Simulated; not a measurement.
# Co3W: element swaps in one structure, part 3 of 4

What happens to the structure of Co3W under Co → Ir? Each swap replaces an element on all its sites; cell and atoms are relaxed again.

DFT PBEsol, scalar-relativistic, plane waves, PAW. Earlier steps stand in the parts before.

## (5) Relaxing cell and atoms (Ir3W)

input.yaml reads:

```yaml
crystal:
  lattice:
    - [5.4883619138, 0.0, 0.0]
    - [-2.7441809569, 4.7530608425, 0.0]
    - [0.0, 0.0, 4.3874871324]
  atoms:
    - { symbol: Ir, position: [0.8335665249, 0.6671330499, 0.25] }
    - { symbol: Ir, position: [0.1664334751, 0.8335665249, 0.75] }
    - { symbol: Ir, position: [0.3328669501, 0.1664334751, 0.25] }
    - { symbol: Ir, position: [0.1664334751, 0.3328669501, 0.75] }
    - { symbol: Ir, position: [0.8335665249, 0.1664334751, 0.25] }
    - { symbol: Ir, position: [0.6671330499, 0.8335665249, 0.75] }
    - { symbol: W, position: [0.3333333333, 0.6666666667, 0.25] }
    - { symbol: W, position: [0.6666666667, 0.3333333333, 0.75] }
basis:
  ecutwfc: 420
kpoints:
  mp_grid: { grid: [6, 6, 8] }
hamiltonian:
  xc: pbesol
scf:
  occupations: { method: gaussian, width: 0.1 }
output:
  forces: true
  stress: true
  eigenvalues: true
relax:
  adjacent_minimum: "off"
  f_tol: 0.01
  max_steps: 60
  cell: { stress_tol: 0.1 }
```

Run with:

```sh
$ dft run input.yaml --threads 2 --pin off --max-ram 5120MiB --backend cpu --events-out ev --progress --plain --runs-dir out
```

The program printed:

```text
Warning: RAYON_NUM_THREADS=2 ignored (pool sized by the plan → 2); use --threads N
Engine: dft, aarch64-unknown-linux-gnu
Pseudopotentials: kind: paw
Pseudopotential: Ir, paw, valence charge 17, recommended cutoff 420 eV (normal), Ir.paw
Pseudopotential: W, paw, valence charge 14, recommended cutoff 420 eV (normal), W.paw
Functional definition: PBEsol
  exchange = pbesol_x
  correlation = pbesol_c
Crystal: 8 atoms, lattice volume = 114.454 Å³
Basis set: ecut = 420 eV, 2253 PW (Γ), exchange–correlation on 80×80×60 points (8 copies of the dense FFT grid, shifted against one another)
Bands: 78, of which v1, the nominal top of the filled ones, is band 65 counted from 1 (64 counted from 0)
Symmetry: 24 space group operations
Space group: P63/mmc (ITA 194), of the structure as read, at distance tolerance 4.9e-5 Å
k-points: 35 of 288
Non-local potential: Ir, projectors of the file, l = 0: 3, l = 1: 2, l = 2: 2, l = 3: 1
Non-local potential: W, projectors of the file, l = 0: 3, l = 1: 2, l = 2: 2, l = 3: 1
PAW form: soft (Blöchl's): semilocal exchange-correlation on the pseudo side does not see the compensation charge
PAW frozen core: Ir, regenerated for the run's functional, and the local potential with it (the file was generated under x = pbe(κ = 0.804, μ = 0.2195149727645171), c = pbe(β = 0.06672455060314922))
PAW frozen core: W, regenerated for the run's functional, and the local potential with it (the file was generated under x = pbe(κ = 0.804, μ = 0.2195149727645171), c = pbe(β = 0.06672455060314922))
PAW one-centre angular grid: Ir, 590 points (default); XC on 64 Gauss nodes
PAW one-centre angular grid: W, 590 points (default); XC on 64 Gauss nodes
Initial density: superposition of atomic densities (neutral atoms: chi_scale 0, normalization atom), corrected by the library's trained network
Initial wavefunctions: pseudopotential atomic-orbital guess
Functional: x = pbesol(κ = 0.804, μ = 0.12345679012345678), c = pbesol(β = 0.046)
SCF iter   1: F=—  HF=-91310.299004 eV  |F-HF|=—  |Δ(HF+E_count)|=         —  Δρ=1.06e-2  dr2=9.46e-2  ethr=1.77e-3  ⟨swp⟩=5.1  Hψ=8925  notcnv=0
preconditioner: auto → Kerker (q_TF=auto, 2.787 Å⁻¹)  [metal: Δε(μ)=0.036 eV  Ē_g=6.365 eV  σ=0.100 eV  W_gap=0.20  n_scr=44 (ndim 8)  ℏωp=28.2 eV  f_vac=0.000  D(μ)=4.54/eV (n_scr^D=32)]
SCF iter   2: F=—  HF=-91310.292922 eV  |F-HF|=—  |Δ(HF+E_count)|=   6.08e-3  Δρ=5.69e-3  dr2=2.48e-2  ethr=7.28e-5  ⟨swp⟩=1.4  Hψ=3222  notcnv=0
SCF iter   3: F=—  HF=-91310.291189 eV  |F-HF|=—  |Δ(HF+E_count)|=   1.73e-3  Δρ=6.30e-4  dr2=2.31e-4  ethr=1.91e-5  ⟨swp⟩=2.0  Hψ=3561  notcnv=0
SCF iter   4: F=—  HF=-91310.291205 eV  |F-HF|=—  |Δ(HF+E_count)|=   1.55e-5  Δρ=8.29e-5  dr2=1.11e-5  ethr=1.78e-7  ⟨swp⟩=2.1  Hψ=3763  notcnv=0
SCF iter   5: F=—  HF=-91310.291272 eV  |F-HF|=—  |Δ(HF+E_count)|=   6.75e-5  Δρ=2.41e-5  dr2=6.12e-7  ethr=8.56e-9  ⟨swp⟩=2.1  Hψ=3595  notcnv=0
SCF iter   6: F=-91310.291272 eV  HF=-91310.291272 eV  |F-HF|=7.95e-9  |Δ(HF+E_count)|=   1.62e-7  Δρ=3.76e-6  dr2=1.65e-8  ethr=7.69e-11  ⟨swp⟩=8.1  Hψ=9927  notcnv=0
SCF 1 converged in 6 iterations: F = -91310.291272 eV  dr2 = 1.65e-8
relax step   1: F+E_penalty+E_count = -91310.29127186 eV  Δ(F+E_penalty+E_count) = +0.000e0 eV  max|allowed force component| = 5.654e-2 eV/Å  Δτ_max = 0.0000 Å  P = -0.331 GPa  Ω = 114.454 Å³  (6 SCF iters, dr2 threshold 1.00e-7 eV, accepted)
Crystal: 8 atoms, lattice volume = 114.157 Å³
Initial density: handed on by an earlier stage of this run
Initial wavefunctions: those handed on with the density
iter 1 solved again at ethr=3.13e-7 eV; its pass at ethr=3.10e-3 eV (dr2=4.07e-4 eV) is discarded
SCF iter   1: F=—  HF=-91310.290787 eV  |F-HF|=—  |Δ(HF+E_count)|=         —  Δρ=5.85e-4  dr2=3.51e-4  ethr=3.13e-7  ⟨swp⟩=3.0  Hψ=12097  notcnv=0
preconditioner: auto → Kerker (q_TF=auto, 2.788 Å⁻¹)  [metal: Δε(μ)=0.040 eV  Ē_g=6.381 eV  σ=0.100 eV  W_gap=0.22  n_scr=44 (ndim 8)  ℏωp=28.2 eV  f_vac=0.000  D(μ)=4.61/eV (n_scr^D=32)]
SCF iter   2: F=—  HF=-91310.290809 eV  |F-HF|=—  |Δ(HF+E_count)|=   2.20e-5  Δρ=3.28e-4  dr2=1.49e-4  ethr=2.70e-7  ⟨swp⟩=1.0  Hψ=2730  notcnv=0
SCF iter   3: F=—  HF=-91310.290770 eV  |F-HF|=—  |Δ(HF+E_count)|=   3.92e-5  Δρ=4.61e-5  dr2=3.35e-6  ethr=1.14e-7  ⟨swp⟩=2.0  Hψ=3867  notcnv=0
iter 4 did not close the SCF: its close was put off for the readings that it lacked (scf_convergence_deferred on its scf_iter line)
SCF iter   4: F=-91310.290769 eV  HF=-91310.290769 eV  |F-HF|=1.54e-8  |Δ(HF+E_count)|=   6.86e-7  Δρ=6.79e-6  dr2=3.91e-8  ethr=2.57e-9  ⟨swp⟩=2.0  Hψ=3855  notcnv=0
iter 5 did not close the SCF: its close was put off for the readings that it lacked (scf_convergence_deferred on its scf_iter line)
SCF iter   5: F=-91310.290769 eV  HF=-91310.290769 eV  |F-HF|=1.48e-9  |Δ(HF+E_count)|=   4.87e-9  Δρ=1.60e-6  dr2=3.14e-9  ethr=3.01e-11  ⟨swp⟩=2.1  Hψ=3768  notcnv=0
SCF iter   6: F=-91310.290769 eV  HF=-91310.290769 eV  |F-HF|=2.91e-11  |Δ(HF+E_count)|=  5.97e-10  Δρ=3.11e-7  dr2=9.67e-11  ethr=2.41e-12  ⟨swp⟩=1.0  Hψ=6687  notcnv=0
SCF 2 converged in 6 iterations: F = -91310.290769 eV  dr2 = 9.67e-11
relax step   2: F+E_penalty+E_count = -91310.29076907 eV  Δ(F+E_penalty+E_count) = +5.028e-4 eV  max|allowed force component| = 6.147e-2 eV/Å  Δτ_max = 0.0040 Å  P = +0.699 GPa  Ω = 114.157 Å³  energy of the carried Pulay correction = +1.297e-4 eV  (6 SCF iters, dr2 threshold 8.00e-7 eV, rejected (line search))
Crystal: 8 atoms, lattice volume = 114.359 Å³
iter 1 solved again at ethr=8.08e-8 eV; its pass at ethr=3.10e-3 eV (dr2=1.05e-4 eV) is discarded
SCF iter   1: F=—  HF=-91310.291842 eV  |F-HF|=—  |Δ(HF+E_count)|=         —  Δρ=3.28e-4  dr2=9.23e-5  ethr=8.08e-8  ⟨swp⟩=3.0  Hψ=11621  notcnv=0
preconditioner: auto → Kerker (q_TF=auto, 2.787 Å⁻¹)  [metal: Δε(μ)=0.031 eV  Ē_g=6.365 eV  σ=0.100 eV  W_gap=0.17  n_scr=44 (ndim 8)  ℏωp=28.2 eV  f_vac=0.000  D(μ)=4.65/eV (n_scr^D=44)]
SCF iter   2: F=—  HF=-91310.291909 eV  |F-HF|=—  |Δ(HF+E_count)|=   6.73e-5  Δρ=1.81e-4  dr2=3.52e-5  ethr=7.10e-8  ⟨swp⟩=1.0  Hψ=2730  notcnv=0
SCF iter   3: F=—  HF=-91310.291890 eV  |F-HF|=—  |Δ(HF+E_count)|=   1.91e-5  Δρ=2.35e-5  dr2=1.25e-6  ethr=2.71e-8  ⟨swp⟩=2.0  Hψ=3865  notcnv=0
SCF iter   4: F=—  HF=-91310.291890 eV  |F-HF|=—  |Δ(HF+E_count)|=   7.13e-7  Δρ=4.15e-6  dr2=1.10e-8  ethr=9.58e-10  ⟨swp⟩=2.0  Hψ=3869  notcnv=0
SCF iter   5: F=—  HF=-91310.291890 eV  |F-HF|=—  |Δ(HF+E_count)|=  9.75e-10  Δρ=8.31e-7  dr2=1.06e-9  ethr=8.49e-12  ⟨swp⟩=2.5  Hψ=4566  notcnv=0
SCF iter   6: F=-91310.291890 eV  HF=-91310.291890 eV  |F-HF|=0.00e0  |Δ(HF+E_count)|=  2.47e-10  Δρ=1.66e-7  dr2=2.89e-11  ethr=1.00e-12  ⟨swp⟩=4.0  Hψ=8561  notcnv=0
SCF 3 converged in 6 iterations: F = -91310.291890 eV  dr2 = 2.89e-11
relax step   3: F+E_penalty+E_count = -91310.29188967 eV  Δ(F+E_penalty+E_count) = -6.178e-4 eV  max|allowed force component| = 1.086e-3 eV/Å  Δτ_max = 0.0020 Å  P = -0.007 GPa  Ω = 114.359 Å³  energy of the carried Pulay correction = +4.141e-5 eV  (6 SCF iters, accepted)
Initial wavefunctions: pseudopotential atomic-orbital guess (no wavefunctions were taken with the density)
iter 1 solved again at ethr=4.12e-8 eV; its pass at ethr=3.10e-3 eV (dr2=5.35e-5 eV) is discarded
SCF iter   1: F=—  HF=-91310.291767 eV  |F-HF|=—  |Δ(HF+E_count)|=         —  Δρ=3.68e-6  dr2=2.43e-9  ethr=4.12e-8  ⟨swp⟩=4.3  Hψ=15945  notcnv=0
eigensolver tolerance schedule: the retry pair's looser diagonalisation over-reported the residual by 22020.08 of it (diagonalisation noise at 0.41 of the residual, at the tolerance the schedule requests for it); recorded, not acted on — ethr = c·dr2/N_el stays at c = 1.0e-1
preconditioner: auto → Kerker (q_TF=auto, 2.787 Å⁻¹)  [metal: Δε(μ)=0.031 eV  Ē_g=6.365 eV  σ=0.100 eV  W_gap=0.18  n_scr=44 (ndim 8)  ℏωp=28.2 eV  f_vac=0.000  D(μ)=4.65/eV (n_scr^D=44)]
SCF iter   2: F=—  HF=-91310.291844 eV  |F-HF|=—  |Δ(HF+E_count)|=   7.67e-5  Δρ=1.68e-6  dr2=5.13e-10  ethr=1.87e-12  ⟨swp⟩=3.6  Hψ=6958  notcnv=0
iter 3 did not close the SCF: its close was put off for the readings that it lacked (scf_convergence_deferred on its scf_iter line)
SCF iter   3: F=-91310.291844 eV  HF=-91310.291844 eV  |F-HF|=1.46e-11  |Δ(HF+E_count)|=    0.00e0  Δρ=3.17e-7  dr2=2.87e-11  ethr=1.00e-12  ⟨swp⟩=2.0  Hψ=4975  notcnv=0
iter 4 did not close the SCF: its close was put off for the readings that it lacked (scf_convergence_deferred on its scf_iter line)
SCF iter   4: F=-91310.291844 eV  HF=-91310.291844 eV  |F-HF|=1.46e-11  |Δ(HF+E_count)|=  1.46e-11  Δρ=9.98e-8  dr2=6.08e-12  ethr=1.00e-12  ⟨swp⟩=1.0  Hψ=2730  notcnv=0
iter 5 did not close the SCF: its close was put off for the readings that it lacked (scf_convergence_deferred on its scf_iter line)
SCF iter   5: F=-91310.291844 eV  HF=-91310.291844 eV  |F-HF|=4.37e-11  |Δ(HF+E_count)|=    0.00e0  Δρ=9.73e-9  dr2=1.12e-13  ethr=1.00e-12  ⟨swp⟩=1.0  Hψ=2730  notcnv=0
iter 6 did not close the SCF: its close was put off for the readings that it lacked (scf_convergence_deferred on its scf_iter line)
SCF iter   6: F=-91310.291844 eV  HF=-91310.291844 eV  |F-HF|=2.91e-11  |Δ(HF+E_count)|=  1.46e-11  Δρ=1.95e-9  dr2=5.13e-15  ethr=1.00e-12  ⟨swp⟩=1.0  Hψ=2730  notcnv=0
SCF iter   7: F=-91310.291844 eV  HF=-91310.291844 eV  |F-HF|=0.00e0  |Δ(HF+E_count)|=    0.00e0  Δρ=4.64e-10  dr2=2.45e-16  ethr=1.00e-12  ⟨swp⟩=1.0  Hψ=5600  notcnv=0
SCF 4 converged in 7 iterations: F = -91310.291844 eV  dr2 = 2.45e-16
relax step   4: F+E_penalty+E_count = -91310.29184393 eV  Δ(F+E_penalty+E_count) = +4.574e-5 eV  max|allowed force component| = 1.087e-3 eV/Å  Δτ_max = 0.0000 Å  P = -0.006 GPa  Ω = 114.359 Å³  stress off target by 1.79e-2 GPa  SCF on the basis re-selected at this cell (its energy is not comparable with the rows above)  (7 SCF iters)
basis re-selected at this cell: Δ(F+E_penalty+E_count) = +4.574e-5 eV, ΔP = +0.001 GPa vs the last step (what re-selecting the basis moved, of the pressure what is left beyond the Pulay correction that the steps carried, after the strain that the cell walked since its last selection, with what the two solves' SCF thresholds leave and, on support functions, any second-order correction that the steps lacked; it is no measure of the basis error at this ecutwfc). This SCF's stress stands 1.79e-2 GPa from its target on what of the cell is left free (relax.cell.stress_tol is 1.00e-1 GPa) and its largest allowed force component is 1.09e-3 eV/Å (relax.f_tol is 1.00e-2 eV/Å): within both
SCF converged after 7 iterations
Free energy (F): -91310.291844 eV
Harris-Foulkes:  -91310.291844 eV  (|F-HF|=0.00e0)
Internal energy: -91310.268603 eV  (E = F + TS)
E sigma→0 (E₀):  -91310.280223 eV
Entropy (-TS):   -0.023241 eV (-2.905 meV/atom)
Fermi energy:    25.548496 eV
--- Per-component energies (eV) ---
  E_band       = -639.742120
  E_kinetic    = 4642.535950
  E_local      = -7647.866086  (includes V_loc(G=0)·N_el)
  E_nonlocal   = 458.174006
  E_hartree    = 2924.066058
  E_xc         = -2132.992247
  E_vxc        = -2280.164799  (∫ρ·V_xc dr)
  E_paw        = -71403.717308  (= ΣΔE_a)
  E_vpaw       = -1660.553522  (= ΣTr[D̂ρ^β])
  E_aug_tail   = 0.000215  (compensation charges beyond the density's cutoff)
  E_ewald      = -18152.504484
  E_core_change = 2.035293  (= ΣΔE_core)
  E_smearing   = -0.023241  (= −TS)
  E_closure    = -0.000000  (closes the sum)
  Σ components = -91310.291844   (vs F -91310.291844, Δ=0.00e0)
--- Forces (eV/Å), atoms counted from 1 ---
  atom   1  Ir    -0.00000000    -0.00108709     0.00000000
  atom   2  Ir     0.00094145    -0.00054354     0.00000000
  atom   3  Ir     0.00094145     0.00054354     0.00000000
  atom   4  Ir    -0.00000000     0.00108709     0.00000000
  atom   5  Ir    -0.00094145     0.00054354     0.00000000
  atom   6  Ir    -0.00094145    -0.00054354     0.00000000
  atom   7  W     -0.00000000    -0.00000000     0.00000000
  atom   8  W      0.00000000     0.00000000     0.00000000
  max |Σ_I F_I| component: 1.00e-17 eV/Å
--- Stress (GPa, compression-positive) ---
       -0.000379       0.000000       0.000000
        0.000000      -0.000379       0.000000
        0.000000       0.000000      -0.017930
  P = ⅓ Tr σ = -0.0062 GPa (-0.062 kbar)
--- Band table (eV; the first three rows and the last of 35) ---
  k-point 0: bands = ["-67.4028", "-67.3622", "-67.3622", "-67.3554", "-67.3389", "-67.3389", "-49.2209", "-49.2200", "-24.5589", "-24.5586", "-24.4300", "-24.3827", "-24.3827", "-24.3558", "-24.3558", "-24.3381", "-24.3381", "-24.2060", "-24.0874", "-24.0874", "-24.0063", "-24.0045", "-24.0036", "-24.0036", "-23.9937", "-23.9937", "-13.4577", "-13.4577", "-13.4465", "-13.4465", "-13.4375", "-13.4257", "14.4148", "17.5077", "18.0811", "18.0811", "18.0926", "18.1919", "18.1919", "18.3889", "18.7235", "18.8569", "18.8569", "21.1932", "21.5460", "21.5460", "21.8098", "21.9408", "21.9408", "22.1931", "22.1931", "22.2579", "22.7548", "22.7548", "22.8111", "22.8111", "22.8162", "22.8162", "22.8800", "23.4736", "23.4736", "23.7483", "25.0791", "26.0937", "26.5379", "26.5442", "26.9682", "26.9682", "27.5126", "27.5126", "27.6789", "27.6789", "28.3184", "28.3184", "29.5599", "29.5599", "30.3665", "30.5365"]
  k-point 1: bands = ["-67.4010", "-67.3614", "-67.3614", "-67.3572", "-67.3398", "-67.3398", "-49.2209", "-49.2201", "-24.5582", "-24.5515", "-24.4354", "-24.4354", "-24.4214", "-24.3572", "-24.3572", "-24.2902", "-24.2902", "-24.1985", "-24.0823", "-24.0823", "-24.0211", "-24.0140", "-24.0041", "-24.0041", "-23.9919", "-23.9919", "-13.4567", "-13.4567", "-13.4462", "-13.4462", "-13.4379", "-13.4276", "14.6016", "17.5216", "17.8507", "17.8507", "17.9823", "18.1506", "18.1506", "18.1554", "19.2786", "19.3682", "19.3682", "20.9176", "20.9176", "21.0409", "21.3298", "21.8872", "21.8872", "22.0465", "22.0465", "22.0929", "22.6282", "22.6282", "22.7312", "22.7312", "23.6525", "23.6970", "23.6970", "23.8193", "23.8489", "23.8489", "24.5344", "25.9954", "26.3091", "26.5303", "26.9458", "26.9458", "27.4870", "27.4870", "27.6263", "27.6263", "27.9422", "27.9422", "29.3210", "29.3210", "30.0456", "30.4334"]
  k-point 2: bands = ["-67.3959", "-67.3623", "-67.3588", "-67.3588", "-67.3423", "-67.3423", "-49.2209", "-49.2202", "-24.5564", "-24.5404", "-24.4780", "-24.4780", "-24.4014", "-24.4014", "-24.3867", "-24.2111", "-24.2111", "-24.1771", "-24.0743", "-24.0743", "-24.0691", "-24.0359", "-24.0053", "-24.0053", "-23.9903", "-23.9903", "-13.4539", "-13.4539", "-13.4457", "-13.4457", "-13.4388", "-13.4320", "15.1348", "17.4981", "17.5606", "17.5606", "17.7101", "18.2845", "18.2977", "18.2977", "19.8703", "19.9570", "19.9570", "19.9821", "19.9821", "20.1091", "21.7336", "21.8325", "21.8325", "21.8424", "22.2830", "22.2830", "22.5350", "22.5350", "22.7485", "22.7485", "23.0082", "24.0034", "24.1503", "24.1503", "25.0620", "25.1202", "25.1202", "25.2639", "26.2403", "26.4905", "26.7516", "26.7516", "26.9191", "26.9191", "27.4329", "27.4329", "27.6307", "27.6307", "28.7936", "28.7936", "29.1913", "30.0771"]
  k-point 34: bands = ["-67.3653", "-67.3653", "-67.3643", "-67.3643", "-67.3506", "-67.3506", "-49.2208", "-49.2208", "-24.4482", "-24.4482", "-24.4330", "-24.4330", "-24.3968", "-24.3968", "-24.2353", "-24.2353", "-24.2168", "-24.2168", "-24.1231", "-24.1231", "-24.1186", "-24.1186", "-24.0394", "-24.0394", "-24.0329", "-24.0329", "-13.4685", "-13.4685", "-13.4645", "-13.4645", "-13.4352", "-13.4352", "18.4249", "18.4249", "18.4811", "18.4811", "18.7198", "18.7198", "19.3755", "19.3755", "20.2195", "20.2195", "20.2295", "20.2295", "20.4031", "20.4031", "20.6571", "20.6571", "21.2290", "21.2290", "21.3122", "21.3122", "21.5892", "21.5892", "21.7064", "21.7064", "23.0164", "23.0164", "23.4089", "23.4089", "23.5254", "23.5254", "23.8380", "23.8380", "25.6596", "25.6596", "26.1101", "26.1101", "26.6419", "26.6419", "26.9426", "26.9426", "27.2647", "27.2647", "27.6896", "27.6896", "27.8240", "27.8240"]
--- Relaxed structure (3 steps of the walk, 2 accepted, 1 SCFs on fresh bases) ---
  F+E_penalty+E_count = -91310.29184393 eV   max|allowed force component| = 1.087e-3 eV/Å   (the final SCF, on the basis selected at the relaxed cell)
  cell:  # Å, volume = 114.3593 Å³
    - [5.488682765886576, -2.834727718961467e-37, 0.0]
    - [-2.744341382943288, 4.7533387085716114, 0.0]
    - [0.0, 0.0, 4.383334942204897]
  atoms:
    - { symbol: Ir, position: [0.8337735725691433, 0.6675471451382868, 0.25] }
    - { symbol: Ir, position: [0.1662264274308567, 0.8337735725691434, 0.7499999999999999] }
    - { symbol: Ir, position: [0.3324528548617132, 0.1662264274308566, 0.25] }
    - { symbol: Ir, position: [0.1662264274308566, 0.3324528548617132, 0.7499999999999999] }
    - { symbol: Ir, position: [0.8337735725691434, 0.1662264274308566, 0.25] }
    - { symbol: Ir, position: [0.6675471451382868, 0.8337735725691434, 0.7499999999999999] }
    - { symbol: W, position: [0.33333333333333337, 0.6666666666666667, 0.25] }
    - { symbol: W, position: [0.6666666666666667, 0.33333333333333337, 0.7499999999999999] }
```

It took 40 s on 2 threads of Arm Neoverse V1, shared host; peak memory 0.58 GiB.

The steps of the relaxation:

| step | energy from step 1 (eV/cell) | largest force component (eV/Å) | pressure (GPa) | volume (Å³) |
| --- | --- | --- | --- | --- |
| 1 | 0.0000 | 0.0565 | -0.33 | 114.45 |
| 2 | 0.0005 | 0.0615 | 0.70 | 114.16 |
| 3 | -0.0006 | 0.0011 | -0.01 | 114.36 |
| 4 | -0.0006 | 0.0011 | -0.01 | 114.36 |

Step 1 is the start. Step 4 repeats the geometry before it on a plane-wave basis chosen anew for that cell, so its energy need not be comparable with the rows above. Step 2 was tried and not accepted.

|  | before | after | change |
| --- | --- | --- | --- |
| a (Å) | 5.488 | 5.489 | 0.0 % |
| b (Å) | 5.488 | 5.489 | 0.0 % |
| c (Å) | 4.387 | 4.383 | -0.1 % |
| volume (Å³/atom) | 14.31 | 14.29 | -0.1 % |
| shortest distance (Å) | 2.705 | 2.702 | -0.1 % |
| space group (0.01 Å) | P6_3/mmc | P6_3/mmc | same |

The run keeps the 24 symmetry operations of the start, so it could not have lowered the symmetry.

[end of part 3 of 4]
